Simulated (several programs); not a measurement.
**Many methods on one cell: CdTe (P6_3mc)**

CdTe (P6_3mc) from a database structure, relaxed with r2SCAN in the unnamed code, was computed with several methods. Space group P6_3mc (No. 186), hexagonal; conventional cell a = 4.634 Å, c = 7.596 Å, 35.32 Å³ an atom. Cd is surrounded by 4 Te at 2.84 Å; Te is surrounded by 4 Cd at 2.84 Å. The values are computed, spin-unpolarised, and not measurements.

```
CELL_PARAMETERS angstrom
2.31738 -4.01254 0.00000
2.31738 4.01254 0.00000
0.00000 0.00000 7.59621
ATOMIC_POSITIONS crystal
Cd 0.83344 0.16656 0.00027
Cd 0.16656 0.83344 0.50027
Te 0.16679 0.83321 0.87473
Te 0.83321 0.16679 0.37473
```

Gaps and times are for a single point on this cell; volume and bulk modulus come from each method's own relaxation or energy curve at fixed shape, which is too stiff where a cell has free coordinates or axes. Times are rough, from shared hosts (Arm Neoverse V1; Intel Xeon Platinum 8488C), and each method has its own mesh and cell size. A dagger marks a closed or tiny gap in a crystal that DFT finds insulating: a failure of the method or a wrong SCF state. A double dagger marks a value from a curve with shape and coordinates held. PM6 (MOPAC), PM7 (MOPAC), GFN1-xTB (tblite), GFN2-xTB (tblite) treat a cluster of cells at its zone centre, which samples few k points: where these miss a band edge, the gap comes out too large for that reason alone. Gaps from k meshes are read at a limited set of points (mesh, symmetry points, PBE's band edges), so each method's own least gap may be somewhat smaller. Force fields have no electrons; where one was fitted to this phase, its volume and modulus reflect the fit. xTB and the PM methods were fitted mostly to molecules, and can miss a solid's gap by electronvolts. Minimal bases can be far off for gaps. GLLB-SC's gap includes the derivative discontinuity. G0W0 is at finite bands, cutoff and mesh. d marks a direct gap, i an indirect one (no mark: not told apart), a dash a value that wasn't computed or didn't pass its checks.

```
                              method              kind  gap (eV)  own volume (Å³/atom)  bulk modulus (GPa)  atoms computed  processor time
                              PBEsol         semilocal         –                 34.19                   –               4               –
            CdTeZnSeHgS0.sw (LAMMPS)       force field         –                 33.98                 43‡               4               –
             CdTe.bop.table (LAMMPS)       force field         –                 39.81                 37‡               4               –
           CdTeSe.bop.table (LAMMPS)       force field         –                 34.09                 37‡               4               –
                         PM6 (MOPAC)    semi-empirical      8.05                     –                   –         cluster               –
                         PM7 (MOPAC)    semi-empirical      5.74                32.38‡                146‡         cluster               –
                   GFN1-xTB (tblite)     tight binding     0.00†                     –                   –         cluster               –
                   GFN2-xTB (tblite)     tight binding      1.93                     –                   –         cluster               –
light PBE (260 eV and a coarse mesh)  light plane-wave    0.66 d                     –                   –               4           3.8 s
                      PBE/SZV (CP2K)       small basis    1.03 d                37.99‡                 36‡               4               –
              PBE/single zeta (GPAW)       small basis    0.77 d                     –                   –               4               –
                     PBE/DZVP (CP2K)       small basis    0.75 d                36.86‡                 35‡               4               –
                                 PBE         semilocal    0.70 d                 36.28                 35‡               4               –
                                 LDA         semilocal    0.44 d                     –                   –               4               –
                              r2SCAN         semilocal    1.21 d                 35.32                 40‡               4               –
                      GLLB-SC (GPAW)   model potential      1.38                     –                   –               4               –
                             PBE+SOC         semilocal    0.43 d                     –                   –               4               –
                                PBE0            hybrid    2.14 d                     –                   –               4               –
                               HSE06            hybrid    1.55 d                     –                   –               4               –
G0W0@r2SCAN (80 eV screening cutoff)         many-body      1.64                     –                   –               4               –
```

Against HSE06 (1.55 eV) and with closed or daggered gaps left aside, the nearest gap at the points sampled is that of G0W0@r2SCAN (80 eV screening cutoff) (+0.09 eV) and the farthest that of PM6 (MOPAC) (+6.50 eV). HSE06 is only a yardstick of convenience, and nearness to it can be luck.

Volumes against r2SCAN's: PBEsol -3.2 %, CdTeZnSeHgS0.sw (LAMMPS) -3.8 %, CdTe.bop.table (LAMMPS) +12.7 %, CdTeSe.bop.table (LAMMPS) -3.5 %, PBE +2.7 %.

Only the rows marked +SOC include spin-orbit coupling.
